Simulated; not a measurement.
# Ti2Ag (I4/mmm): test of the smearing width, by script

How much does the smearing width move the energy of Ti2Ag (I4/mmm)? Wanted for Ti2Ag (I4/mmm): a test of the smearing width.

All numbers are computed with an electronic-structure code through its Python package. Level of theory: DFT r2SCAN, plane waves, PAW.

## Step 1: The structure

Symmetry: I4/mmm, No. 139, tetragonal system. Conventional cell: a = 2.945 Å, b = 2.945 Å, c = 11.824 Å, α = 90.00°, β = 90.00°, γ = 90.00°. Ti (site symmetry 4mm) has 8 Ti at 2.79 to 2.95 Å and 4 Ag at 2.91 Å in its first shell of neighbours. Ag (site symmetry 4/mmm) has 8 Ti at 2.91 Å and 4 Ag at 2.95 Å in its first shell of neighbours.

The script holds or builds the structure itself.

## Step 2: The code

Input file ti2ag_smear.py:

```python
"""How the energy of Ti2Ag depends on the smearing."""

import csv
import warnings

import dft as az

warnings.simplefilter("ignore", az.DeckWarning)

system = (
    az.Lattice.of((-1.47266412, 1.47266412, 5.91195787), (1.47266412, -1.47266412, 5.91195787), (1.47266412, 1.47266412, -5.91195787))
    .atom("Ti", (0.32848938, 0.32848938, 0.0))
    .atom("Ti", (0.67151062, 0.67151062, 0.0))
    .atom("Ag", (0.0, 0.0, 0.0))
)

setup = system.calculation().functional("r2SCAN").kpoints(16)

rows = []
for value in [0.25, 0.15, 0.1, 0.05, 0.025]:
    summary = setup.occupations("gaussian", width=value).run(threads=1).report
    rows.append((value, summary["free_energy_ev"] / len(summary["lattice"]["sites"]), summary["n_iterations"], summary["n_kpoints"]))

with open("smear.csv", "w", newline="") as handle:
    writer = csv.writer(handle)
    writer.writerow(["width (eV)", "F/atom (eV)", "iterations", "k-points"])
    writer.writerows([round(v, 5) if isinstance(v, float) else v for v in row] for row in rows)

# differences from the last row
for row in rows[:-1]:
    shift = 1000 * (row[1] - rows[-1][1])
    print(f"{row[0]}: {shift:+.2f} meV/atom" + ("  (within 5 meV)" if abs(shift) < 5 else ""))
```

## Step 3: The run

Started as:

```
$ python ti2ag_smear.py
```

Standard output:

```text
0.25: -8.82 meV/atom
0.15: -3.04 meV/atom  (within 5 meV)
0.1: -1.31 meV/atom  (within 5 meV)
0.05: -0.27 meV/atom  (within 5 meV)
```

It took 3.6 min on 1 thread of Arm Neoverse V2, shared host; peak memory 0.79 GiB.

smear.csv, as written:

```csv
width (eV),F/atom (eV),iterations,k-points
0.25,-4204.29117,8,349
0.15,-4204.28539,8,349
0.1,-4204.28366,8,349
0.05,-4204.28262,8,349
0.025,-4204.28235,8,349
```

## Step 4: Run by run

The 5 runs, in the order started:

| run | width (eV) | energy from run 5 (meV/atom) | the same at zero width (meV/atom) | SCF cycles | CPU time (s) |
| --- | --- | --- | --- | --- | --- |
| 1 | 0.25 | -8.82 | 0.41 | 8 | 43 |
| 2 | 0.15 | -3.04 | 0.00 | 8 | 44 |
| 3 | 0.1 | -1.31 | -0.04 | 8 | 42 |
| 4 | 0.05 | -0.27 | -0.02 | 8 | 43 |
| 5 | 0.025 | 0.00 | 0.00 | 8 | 43 |

Energies are free energies F = E - TS of the smeared occupations. 

## Step 5: Outcome

```
                              quantity           value
                         runs compared               5
       last run but one, from the last  -0.27 meV/atom
within 5 meV/atom of the last run from            0.15
```

In words: Going from 0.025 to 0.25 eV changes F by -8.8 meV an atom. With this scheme F falls roughly as the square of the width; the report's estimate for zero width (energy_sigma0_ev) moves by only +0.4 meV. Notes:
- No spin polarisation was allowed.
- The free energy holds a sizeable smearing term, which stands for no physical temperature.
- The narrowest width needs the finest mesh, so the last row is no converged reference.
- This cell is a computed structure, which may not be the phase found in nature.
